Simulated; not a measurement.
# C₄H₁₂BN: single points with varied inputs

How do the results and run time of C₄H₁₂BN respond when the settings are drawn wide?

The runs use an electronic-structure code, Gaussian basis; the settings change from run to run.

1 further run of the same task is left out (it didn't finish). Runs told in other sessions of the task aren't counted.

## 1. The geometry

The structure was relaxed beforehand with PBE0-D4 in a triple-zeta def2 set.

SMILES `CCB(N)CC`, 18 atoms, charge 0, spin multiplicity 1.

Atoms are counted from 1 here; the program's logs count them from 0.

Bond lengths: C1–C2 1.529 Å, C1–H7 1.093 Å, C1–H8 1.094 Å, C1–H9 1.093 Å, C2–B3 1.583 Å, C2–H10 1.099 Å, C2–H11 1.097 Å, B3–N4 1.397 Å, B3–C5 1.583 Å, N4–H12 1.006 Å, N4–H13 1.006 Å, C5–C6 1.529 Å, C5–H14 1.097 Å, C5–H15 1.099 Å, C6–H16 1.093 Å, C6–H17 1.094 Å, C6–H18 1.093 Å. Angles: C2–C1–H7 111.5°, C2–C1–H8 111.3°, C2–C1–H9 111.9°, H7–C1–H8 107.1°, H7–C1–H9 107.4°, H8–C1–H9 107.4°, C1–C2–B3 113.9°, C1–C2–H10 108.7°, C1–C2–H11 109.6°, B3–C2–H10 107.9°, B3–C2–H11 111.0°, H10–C2–H11 105.4°, C2–B3–N4 119.3°, C2–B3–C5 121.5°, N4–B3–C5 119.3°, B3–N4–H12 123.2°, B3–N4–H13 123.1°, H12–N4–H13 113.7° and more.

## 2. B97M-V/cc-pVDZ

This run has atoms shaken by 0.15 Å, high accuracy.

Contents of in.yaml:

```yaml
crystal:
  periodic: [false, false, false]
  atoms:
    - {symbol: C, position_ang: [-1.994394, -0.893747, 0.608969]}
    - {symbol: C, position_ang: [-0.394638, -0.826413, 0.783444]}
    - {symbol: B, position_ang: [0.845827, -0.678949, -0.213018]}
    - {symbol: N, position_ang: [1.822689, -2.057958, -0.443744]}
    - {symbol: C, position_ang: [0.498773, 0.650278, -1.036689]}
    - {symbol: C, position_ang: [0.554742, 2.098720, -0.269881]}
    - {symbol: H, position_ang: [-2.019391, 0.421249, 0.279085]}
    - {symbol: H, position_ang: [-2.063098, -1.142818, -0.656620]}
    - {symbol: H, position_ang: [-3.080424, -0.947299, 1.484153]}
    - {symbol: H, position_ang: [-0.227345, -0.308136, 1.761700]}
    - {symbol: H, position_ang: [-0.275395, -2.011543, 1.139981]}
    - {symbol: H, position_ang: [2.443252, -1.448365, -1.175606]}
    - {symbol: H, position_ang: [1.839793, -2.404745, -0.197606]}
    - {symbol: H, position_ang: [1.761011, 0.889788, -1.520592]}
    - {symbol: H, position_ang: [-0.230558, 0.734705, -1.473677]}
    - {symbol: H, position_ang: [-0.363812, 1.952881, 0.676105]}
    - {symbol: H, position_ang: [1.197636, 2.358391, 0.855893]}
    - {symbol: H, position_ang: [0.609021, 3.060868, -0.723610]}
basis:
  gaussian: {orbitals: cc-pVDZ}
hamiltonian: {xc: {name: B97M-V}}
accuracy: high
```

Launch:

```sh
$ dft run in.yaml --threads 4 --pin off --events-out ev --progress --plain --max-ram 11315MiB
```

What it wrote:

```text
Functional definition: B97M-V
  name "B97M-V"
  cite "Mardirossian & Head-Gordon, J. Chem. Phys. 142, 074111 (2015) doi:10.1063/1.4907719"
  cite "Becke, J. Chem. Phys. 107, 8554 (1997) doi:10.1063/1.475007"
  cite "Vydrov & Van Voorhis, J. Chem. Phys. 133, 244103 (2010) doi:10.1063/1.3521275"
  # Of w^i u^j: cxij and so on, Table III.
  parameter cx00 = 1.000
  parameter cx01 = 1.308
  parameter cx02 = 1.901
  parameter cx10 = 0.416
  parameter cx11 = 3.070
  parameter css00 = 1.000
  parameter css02 = -1.855
  parameter css10 = -5.668
  parameter css32 = -20.497
  parameter css42 = -20.364
  parameter cos00 = 1.000
  parameter cos01 = 1.573
  parameter cos03 = -6.298
  parameter cos10 = 2.535
  parameter cos32 = -6.427
  parameter b = 6.0
  parameter c = 0.01
  gx(w, u) = cx00 + cx01*u + cx02*u^2 + (cx10 + cx11*u)*w
  gss(w, u) = css00 + css02*u^2 + css10*w + (css32*w^3 + css42*w^4)*u^2
  gos(w, u) = cos00 + cos01*u + cos03*u^3 + cos10*w + cos32*w^3*u^2
  exchange = spin_sum(e_x_unif_s*gx(b97_w, b97_u_x))
  correlation = spin_sum(e_c_pw_mod_same_spin*gss(b97_w, b97_u_same))
      + integral(e_c_pw_mod_opposite_spin*gos(b97_w_opposite, b97_u_opposite)) + vv10(b, c)
3610 factors; integrals over basis functions are off by at most 8.3e-9 eV
mean field evaluation 1: about -6434.1519 eV, gradient 1.0e2 eV
mean field evaluation 2: about -6368.3432 eV, gradient 1.6e2 eV
mean field evaluation 4: about -6457.6358 eV, gradient 2.8e1 eV
mean field evaluation 8: about -6459.6986 eV, gradient 3.8e-1 eV
mean field evaluation 16: about -6459.6990 eV, gradient 4.3e-4 eV
mean field -6459.69899202 eV, -237.3895594154 hartree, gradient 7.0e-8 eV, S^2 0.000000; 0 other end points of the search recorded, 0 dependent functions left out
reference -6459.69899875 eV, -237.3895596630 hartree; 24, 24 occupied and 120, 120 virtual orbitals, 3610 factors
Total energy: -6459.69899875 eV, -237.3895596630 hartree
```

Wall time 47 s (4 threads of Arm Neoverse V1, shared host); peak memory 1 GiB.

## 3. SPW92/def2-mTZVP

Options: atoms shaken by 0.15 Å, relativity set to scalar.

Contents of in.yaml:

```yaml
crystal:
  periodic: [false, false, false]
  atoms:
    - {symbol: C, position_ang: [-1.910988, -0.655311, 0.410983]}
    - {symbol: C, position_ang: [-0.374792, -0.929050, 0.821757]}
    - {symbol: B, position_ang: [0.414627, -0.356583, 0.051131]}
    - {symbol: N, position_ang: [1.584134, -1.611529, -0.104094]}
    - {symbol: C, position_ang: [0.630159, 0.846487, -1.056071]}
    - {symbol: C, position_ang: [0.632705, 1.974936, 0.014861]}
    - {symbol: H, position_ang: [-2.027430, 0.023407, -0.261077]}
    - {symbol: H, position_ang: [-1.869565, -1.104696, -0.370417]}
    - {symbol: H, position_ang: [-2.619905, -0.676563, 1.187755]}
    - {symbol: H, position_ang: [-0.422804, -0.230438, 1.594032]}
    - {symbol: H, position_ang: [-0.441086, -1.939884, 1.480871]}
    - {symbol: H, position_ang: [2.239152, -1.576280, -1.188461]}
    - {symbol: H, position_ang: [1.713480, -2.311697, 0.175683]}
    - {symbol: H, position_ang: [1.783690, 0.692595, -1.530803]}
    - {symbol: H, position_ang: [-0.131920, 0.754717, -1.588088]}
    - {symbol: H, position_ang: [-0.380124, 2.217850, 0.528203]}
    - {symbol: H, position_ang: [1.278850, 1.893265, 0.581064]}
    - {symbol: H, position_ang: [0.832718, 2.753305, -0.716357]}
basis:
  gaussian: {orbitals: def2-mTZVP}
hamiltonian: {xc: {name: SPW92}, pseudopotentials: {relativity: scalar}}
output: {forces: true}
```

The command is unchanged.

What it wrote:

```text
Functional definition: SPW92
  name "SPW92"
  cite "Dirac, Proc. Camb. Phil. Soc. 26, 376 (1930) doi:10.1017/S0305004100016108"
  cite "Slater, Phys. Rev. 81, 385 (1951) doi:10.1103/PhysRev.81.385"
  cite "Perdew & Wang, Phys. Rev. B 45, 13244 (1992) doi:10.1103/PhysRevB.45.13244"
  exchange = slater_x
  correlation = pw_c
1576 factors; their error is unknown
mean field evaluation 1: about -6403.8708 eV, gradient 1.3e2 eV
mean field evaluation 2: about -6309.4743 eV, gradient 2.1e2 eV
mean field evaluation 4: about -6437.6561 eV, gradient 3.7e1 eV
mean field evaluation 8: about -6440.6137 eV, gradient 3.5e-1 eV
mean field evaluation 16: about -6440.5253 eV, gradient 9.2e-4 eV
mean field -6440.52531574 eV, -236.6849398085 hartree, gradient 5.1e-5 eV, S^2 0.000000; 0 other end points of the search recorded, 0 dependent functions left out
the calculation of the forces begins
reference -6440.52536220 eV, -236.6849415161 hartree; 24, 24 occupied and 126, 126 virtual orbitals, 1576 factors
Total energy: -6440.52536220 eV, -236.6849415161 hartree
Relativity: scalar
Atom 0 at    -1.910988    -0.655311     0.410983 Å, force     3.411857     1.041839     9.997462 eV/Å
Atom 1 at    -0.374792    -0.929050     0.821757 Å, force   -13.966619    -6.722593    10.960760 eV/Å
Atom 2 at     0.414627    -0.356583     0.051131 Å, force    14.773173     0.667538   -12.427012 eV/Å
Atom 3 at     1.584134    -1.611529    -0.104094 Å, force    -2.778834    27.878118   -15.174264 eV/Å
Atom 4 at     0.630159     0.846487    -1.056071 Å, force     8.490885    -2.411654     8.293435 eV/Å
Atom 5 at     0.632705     1.974936     0.014861 Å, force   -12.626160     2.282756   -11.685745 eV/Å
Atom 6 at    -2.027430     0.023407    -0.261077 Å, force    -0.608738     7.594381    -2.741469 eV/Å
Atom 7 at    -1.869565    -1.104696    -0.370417 Å, force    -1.231971    -9.221293    -8.541841 eV/Å
Atom 8 at    -2.619905    -0.676563     1.187755 Å, force    -1.232045    -0.572088     0.577352 eV/Å
Atom 9 at    -0.422804    -0.230438     1.594032 Å, force     0.257102     1.904434     2.684654 eV/Å
Atom 10 at    -0.441086    -1.939884     1.480871 Å, force     0.887788     1.730803    -1.959862 eV/Å
Atom 11 at     2.239152    -1.576280    -1.188461 Å, force    -2.243568     0.107017     4.201794 eV/Å
Atom 12 at     1.713480    -2.311697     0.175683 Å, force     3.659513   -24.336109    10.435890 eV/Å
Atom 13 at     1.783690     0.692595    -1.530803 Å, force    -3.250560     0.466637     0.890280 eV/Å
Atom 14 at    -0.131920     0.754717    -1.588088 Å, force    -6.618538     0.082000    -5.695333 eV/Å
Atom 15 at    -0.380124     2.217850     0.528203 Å, force     1.314344    -0.621525    -0.795958 eV/Å
Atom 16 at     1.278850     1.893265     0.581064 Å, force    11.621006    -1.422907    10.276434 eV/Å
Atom 17 at     0.832718     2.753305    -0.716357 Å, force     0.141363     1.552644     0.703425 eV/Å
Dipole moment:    -0.281231     0.074950     0.038329 e Å
```

Wall time 1.6 s (4 threads of Arm Neoverse V1, shared host).

Largest force 31.862 eV/Å, dipole 1.41 D.

## 4. rPW86-PBE/def2-TZVPD

Set apart from the defaults: charge +1, multiplicity 2.

Contents of in.yaml:

```yaml
crystal:
  periodic: [false, false, false]
  atoms:
    - {symbol: C, position_ang: [-1.931522, -0.732527, 0.395384]}
    - {symbol: C, position_ang: [-0.505620, -0.901686, 0.920137]}
    - {symbol: B, position_ang: [0.614546, -0.562251, -0.145133]}
    - {symbol: N, position_ang: [1.625591, -1.494396, -0.393855]}
    - {symbol: C, position_ang: [0.614425, 0.808272, -0.936767]}
    - {symbol: C, position_ang: [0.494702, 2.042998, -0.043565]}
    - {symbol: H, position_ang: [-2.110385, 0.287376, 0.045136]}
    - {symbol: H, position_ang: [-2.126547, -1.400835, -0.448074]}
    - {symbol: H, position_ang: [-2.677766, -0.950165, 1.163871]}
    - {symbol: H, position_ang: [-0.366253, -0.233154, 1.780762]}
    - {symbol: H, position_ang: [-0.377672, -1.916589, 1.315459]}
    - {symbol: H, position_ang: [2.374967, -1.332535, -1.045201]}
    - {symbol: H, position_ang: [1.671704, -2.390355, 0.061252]}
    - {symbol: H, position_ang: [1.506324, 0.896824, -1.568743]}
    - {symbol: H, position_ang: [-0.235781, 0.794069, -1.632607]}
    - {symbol: H, position_ang: [-0.417422, 2.014309, 0.558153]}
    - {symbol: H, position_ang: [1.336093, 2.114073, 0.651487]}
    - {symbol: H, position_ang: [0.473316, 2.967669, -0.626097]}
basis:
  gaussian: {orbitals: def2-TZVPD}
total_charge: 1
magnetization: {spin_polarized: true, initial_magnetization: 1}
hamiltonian: {xc: {name: rPW86-PBE}}
```

Same command.

What it wrote:

```text
Functional definition: rPW86-PBE
  name "rPW86-PBE"
  cite "Murray, Lee & Langreth, J. Chem. Theory Comput. 5, 2754 (2009) doi:10.1021/ct900365q"
  cite "Perdew, Burke & Ernzerhof, Phys. Rev. Lett. 77, 3865 (1996) doi:10.1103/PhysRevLett.77.3865"
  parent pbe
  exchange = rpw86_x
  correlation = pbe_c
1652 factors; their error is unknown
mean field evaluation 1: about -6484.5766 eV, gradient 8.7e1 eV
mean field evaluation 2: about -6350.6310 eV, gradient 1.6e2 eV
mean field evaluation 4: about -6514.4576 eV, gradient 3.8e1 eV
mean field evaluation 8: about -6520.1530 eV, gradient 3.8e0 eV
mean field evaluation 16: about -6520.1653 eV, gradient 2.7e-1 eV
mean field evaluation 32: about -6520.1658 eV, gradient 1.7e-4 eV
mean field evaluation 64: about -6519.6185 eV, gradient 5.9e-1 eV
mean field -6520.16579202 eV, -239.6116733297 hartree, gradient 8.9e-6 eV, S^2 0.751662; 6 other end points of the search recorded, 0 dependent functions left out
reference -6520.16593227 eV, -239.6116784837 hartree; 24, 23 occupied and 306, 307 virtual orbitals, 1652 factors
Total energy: -6520.16593227 eV, -239.6116784837 hartree
```

Run time: 71 s. Hardware: 4 threads of Arm Neoverse V1, shared host; peak memory 1.7 GiB.

⟨S²⟩ 0.752.

## 5. B97/6-31G

Set apart from the defaults: atoms shaken by 0.08 Å.

Contents of in.yaml:

```yaml
crystal:
  periodic: [false, false, false]
  atoms:
    - {symbol: C, position_ang: [-2.048615, -0.741754, 0.217346]}
    - {symbol: C, position_ang: [-0.546368, -1.079162, 0.945093]}
    - {symbol: B, position_ang: [0.545776, -0.490393, -0.114551]}
    - {symbol: N, position_ang: [1.698693, -1.567805, -0.514226]}
    - {symbol: C, position_ang: [0.584559, 0.766444, -0.979522]}
    - {symbol: C, position_ang: [0.566521, 2.079817, 0.049486]}
    - {symbol: H, position_ang: [-2.142707, 0.394345, 0.066743]}
    - {symbol: H, position_ang: [-2.258163, -1.457155, -0.484598]}
    - {symbol: H, position_ang: [-2.703938, -0.977438, 1.201912]}
    - {symbol: H, position_ang: [-0.349629, -0.243500, 1.805732]}
    - {symbol: H, position_ang: [-0.458088, -1.876094, 1.251133]}
    - {symbol: H, position_ang: [2.581861, -1.307741, -0.929349]}
    - {symbol: H, position_ang: [1.799716, -2.379250, 0.098153]}
    - {symbol: H, position_ang: [1.477866, 0.847055, -1.620846]}
    - {symbol: H, position_ang: [-0.186686, 0.849433, -1.555767]}
    - {symbol: H, position_ang: [-0.406773, 2.149082, 0.491334]}
    - {symbol: H, position_ang: [1.231522, 2.266328, 0.751300]}
    - {symbol: H, position_ang: [0.573879, 2.980512, -0.510205]}
basis:
  gaussian: {orbitals: 6-31G}
hamiltonian: {xc: {name: B97}}
```

Same command.

What it wrote:

```text
Functional definition: B97
  name "B97"
  cite "Becke, J. Chem. Phys. 107, 8554 (1997) doi:10.1063/1.475007"
  parameter cx = 0.1943
  parameter cx0 = 0.8094
  parameter cx1 = 0.5073
  parameter cx2 = 0.7481
  parameter css0 = 0.1737
  parameter css1 = 2.3487
  parameter css2 = -2.4868
  parameter cos0 = 0.9454
  parameter cos1 = 0.7471
  parameter cos2 = -4.5961
  exchange = spin_sum(e_x_unif_s*poly(b97_u_x, cx0, cx1, cx2)) + cx*exact_x
  correlation = spin_sum(e_c_pw_same_spin*poly(b97_u_same, css0, css1, css2))
      + integral(e_c_pw_opposite_spin*poly(b97_u_opposite, cos0, cos1, cos2))
1150 factors; integrals over basis functions are off by at most 2.1e-4 eV
mean field evaluation 1: about -6491.6379 eV, gradient 7.2e1 eV
mean field evaluation 2: about -6483.2620 eV, gradient 9.0e1 eV
mean field evaluation 4: about -6503.5810 eV, gradient 2.5e0 eV
mean field evaluation 8: about -6503.8969 eV, gradient 2.4e-1 eV
mean field evaluation 16: about -6503.8971 eV, gradient 6.4e-5 eV
mean field -6503.89705655 eV, -239.0138083285 hartree, gradient 6.4e-5 eV, S^2 0.000000; 0 other end points of the search recorded, 0 dependent functions left out
reference -6503.89707620 eV, -239.0138090505 hartree; 24, 24 occupied and 54, 54 virtual orbitals, 1150 factors
Total energy: -6503.89707620 eV, -239.0138090505 hartree
```

It took 3 s on 4 threads of Arm Neoverse V1, shared host.

## 6. wB97M-V/6-31G

Options: charge +1, multiplicity 2, relativity set to none.

Contents of in.yaml:

```yaml
crystal:
  periodic: [false, false, false]
  atoms:
    - {symbol: C, position_ang: [-1.931522, -0.732527, 0.395384]}
    - {symbol: C, position_ang: [-0.505620, -0.901686, 0.920137]}
    - {symbol: B, position_ang: [0.614546, -0.562251, -0.145133]}
    - {symbol: N, position_ang: [1.625591, -1.494396, -0.393855]}
    - {symbol: C, position_ang: [0.614425, 0.808272, -0.936767]}
    - {symbol: C, position_ang: [0.494702, 2.042998, -0.043565]}
    - {symbol: H, position_ang: [-2.110385, 0.287376, 0.045136]}
    - {symbol: H, position_ang: [-2.126547, -1.400835, -0.448074]}
    - {symbol: H, position_ang: [-2.677766, -0.950165, 1.163871]}
    - {symbol: H, position_ang: [-0.366253, -0.233154, 1.780762]}
    - {symbol: H, position_ang: [-0.377672, -1.916589, 1.315459]}
    - {symbol: H, position_ang: [2.374967, -1.332535, -1.045201]}
    - {symbol: H, position_ang: [1.671704, -2.390355, 0.061252]}
    - {symbol: H, position_ang: [1.506324, 0.896824, -1.568743]}
    - {symbol: H, position_ang: [-0.235781, 0.794069, -1.632607]}
    - {symbol: H, position_ang: [-0.417422, 2.014309, 0.558153]}
    - {symbol: H, position_ang: [1.336093, 2.114073, 0.651487]}
    - {symbol: H, position_ang: [0.473316, 2.967669, -0.626097]}
basis:
  gaussian: {orbitals: 6-31G}
total_charge: 1
magnetization: {spin_polarized: true, initial_magnetization: 1}
hamiltonian: {xc: {name: wB97M-V}, pseudopotentials: {relativity: none}}
output: {forces: true}
```

The command is unchanged.

What it wrote:

```text
Functional definition: wB97M-V
  name "wB97M-V"
  cite "Mardirossian & Head-Gordon, J. Chem. Phys. 144, 214110 (2016) doi:10.1063/1.4952647"
  cite "Becke, J. Chem. Phys. 107, 8554 (1997) doi:10.1063/1.475007"
  cite "Vydrov & Van Voorhis, J. Chem. Phys. 133, 244103 (2010) doi:10.1063/1.3521275"
  # Of w^i u^j: cxij and so on, Table III.
  parameter omega = 0.3/bohr
  parameter cx = 0.15
  parameter cx01 = 1.007
  parameter cx10 = 0.259
  parameter css00 = 0.443
  parameter css04 = -1.437
  parameter css10 = -4.535
  parameter css20 = -3.390
  parameter css43 = 4.278
  parameter cos00 = 1.000
  parameter cos10 = 1.358
  parameter cos20 = 2.924
  parameter cos21 = -8.812
  parameter cos60 = -1.390
  parameter cos61 = 9.142
  parameter b = 6.0
  parameter c = 0.01
  gx(w, u) = 1 - cx + cx01*u + cx10*w
  gss(w, u) = css00 + css04*u^4 + css10*w + css20*w^2 + css43*w^4*u^3
  gos(w, u) = cos00 + cos10*w + (cos20 + cos21*u)*w^2 + (cos60 + cos61*u)*w^6
  exchange = spin_sum(e_x_unif_sr(omega)*gx(b97_w, b97_u_x)) + cx*exact_x_sr(omega) + exact_x_lr(omega)
  correlation = spin_sum(e_c_pw_mod_same_spin*gss(b97_w, b97_u_same))
      + integral(e_c_pw_mod_opposite_spin*gos(b97_w_opposite, b97_u_opposite)) + vv10(b, c)
1150 factors; integrals over basis functions are off by at most 1.8e-4 eV
389 factors; integrals over basis functions are off by at most 3.8e-6 eV
mean field evaluation 1: about -6488.1092 eV, gradient 4.4e1 eV
mean field evaluation 2: about -6491.6250 eV, gradient 3.4e1 eV
mean field evaluation 4: about -6496.6220 eV, gradient 1.3e0 eV
mean field evaluation 8: about -6496.8450 eV, gradient 7.1e-2 eV
mean field evaluation 16: about -6496.8453 eV, gradient 7.8e-3 eV
mean field evaluation 32: about -6496.8454 eV, gradient 2.2e-4 eV
mean field -6496.84543374 eV, -238.7546659698 hartree, gradient 2.5e-6 eV, S^2 0.752837; 4 other end points of the search recorded, 0 dependent functions left out
the calculation of the forces begins
reference -6496.84546903 eV, -238.7546672667 hartree; 24, 23 occupied and 54, 55 virtual orbitals, 1150 factors
Total energy: -6496.84546903 eV, -238.7546672667 hartree
Atom 0 at    -1.931522    -0.732527     0.395384 Å, force     0.672151     0.000789    -0.653348 eV/Å
Atom 1 at    -0.505620    -0.901686     0.920137 Å, force    -3.217703     0.901023     1.558936 eV/Å
Atom 2 at     0.614546    -0.562251    -0.145133 Å, force     3.608622    -3.318661    -0.887347 eV/Å
Atom 3 at     1.625591    -1.494396    -0.393855 Å, force    -1.072379     0.985589     0.263167 eV/Å
Atom 4 at     0.614425     0.808272    -0.936767 Å, force    -1.428548     3.365435    -0.425615 eV/Å
Atom 5 at     0.494702     2.042998    -0.043565 Å, force     0.195306    -0.796885     0.434669 eV/Å
Atom 6 at    -2.110385     0.287376     0.045136 Å, force    -0.128524     0.198240     0.171527 eV/Å
Atom 7 at    -2.126547    -1.400835    -0.448074 Å, force    -0.074411    -0.164535     0.066347 eV/Å
Atom 8 at    -2.677766    -0.950165     1.163871 Å, force    -0.078308    -0.034021     0.274240 eV/Å
Atom 9 at    -0.366253    -0.233154     1.780762 Å, force     0.346642     0.416244    -0.193612 eV/Å
Atom 10 at    -0.377672    -1.916589     1.315459 Å, force     0.689293    -0.394638    -0.676905 eV/Å
Atom 11 at     2.374967    -1.332535    -1.045201 Å, force     0.249465    -0.028640    -0.329527 eV/Å
Atom 12 at     1.671704    -2.390355     0.061252 Å, force     0.125297    -0.315816     0.238670 eV/Å
Atom 13 at     1.506324     0.896824    -1.568743 Å, force     0.591229    -0.771023     0.377795 eV/Å
Atom 14 at    -0.235781     0.794069    -1.632607 Å, force    -0.341194    -0.433641     0.191178 eV/Å
Atom 15 at    -0.417422     2.014309     0.558153 Å, force    -0.241335     0.138673    -0.086009 eV/Å
Atom 16 at     1.336093     2.114073     0.651487 Å, force     0.141696     0.106934    -0.081684 eV/Å
Atom 17 at     0.473316     2.967669    -0.626097 Å, force    -0.037299     0.144932    -0.242484 eV/Å
Dipole moment:     0.240122    -0.220530    -0.059339 e Å
```

Wall time 27 s (4 threads of Arm Neoverse V1, shared host).

Largest force 4.982 eV/Å, ⟨S²⟩ 0.753.

## 7. wB97X/def2-TZVPD

This run has the search for lower states set to full.

Edit in.yaml of step 6 so:

```diff
@@ -22,6 +22,4 @@
 basis:
-  gaussian: {orbitals: 6-31G}
-total_charge: 1
-magnetization: {spin_polarized: true, initial_magnetization: 1}
-hamiltonian: {xc: {name: wB97M-V}, pseudopotentials: {relativity: none}}
-output: {forces: true}
+  gaussian: {orbitals: def2-TZVPD}
+hamiltonian: {xc: {name: wB97X}}
+scf: {lower_state_search: full}
```

The command is unchanged.

What it wrote:

```text
Functional definition: wB97X
  name "wB97X"
  cite "Chai & Head-Gordon, J. Chem. Phys. 128, 084106 (2008) doi:10.1063/1.2834918"
  cite "Becke, J. Chem. Phys. 107, 8554 (1997) doi:10.1063/1.475007"
  parameter omega = 0.3/bohr
  parameter cx = 0.157706
  parameter cx1 = 0.726479
  parameter cx2 = 1.04760
  parameter cx3 = -5.70635
  parameter cx4 = 13.2794
  parameter css1 = -4.33879
  parameter css2 = 18.2308
  parameter css3 = -31.7430
  parameter css4 = 17.2901
  parameter cos1 = 2.37031
  parameter cos2 = -11.3995
  parameter cos3 = 6.58405
  parameter cos4 = -3.78132
  # The coefficients of nought are those of the uniform gas.
  exchange = spin_sum(e_x_unif_sr(omega)*poly(b97_u_x, 1 - cx, cx1, cx2, cx3, cx4)) + cx*exact_x_sr(omega)
      + exact_x_lr(omega)
  correlation = spin_sum(e_c_pw_same_spin*poly(b97_u_same, 1, css1, css2, css3, css4))
      + integral(e_c_pw_opposite_spin*poly(b97_u_opposite, 1, cos1, cos2, cos3, cos4))
1652 factors; their error is unknown
698 factors; integrals over basis functions are off by at most 2.4e-6 eV
mean field evaluation 1: about -6503.7040 eV, gradient 6.5e1 eV
mean field evaluation 2: about -6507.5183 eV, gradient 5.1e1 eV
mean field evaluation 4: about -6512.8993 eV, gradient 2.3e0 eV
mean field evaluation 8: about -6512.9008 eV, gradient 7.3e-2 eV
mean field evaluation 16: about -6512.8536 eV, gradient 1.0e-4 eV
mean field -6512.85355070 eV, -239.3429534175 hartree, gradient 4.6e-5 eV, S^2 0.000000; 0 other end points of the search recorded, 0 dependent functions left out
reference -6512.85350286 eV, -239.3429516593 hartree; 24, 24 occupied and 306, 306 virtual orbitals, 1652 factors
Total energy: -6512.85350286 eV, -239.3429516593 hartree
```

Wall time 20 s (4 threads of Arm Neoverse V1, shared host); peak memory 1.2 GiB.

(Part 1 of 2 ends here.)
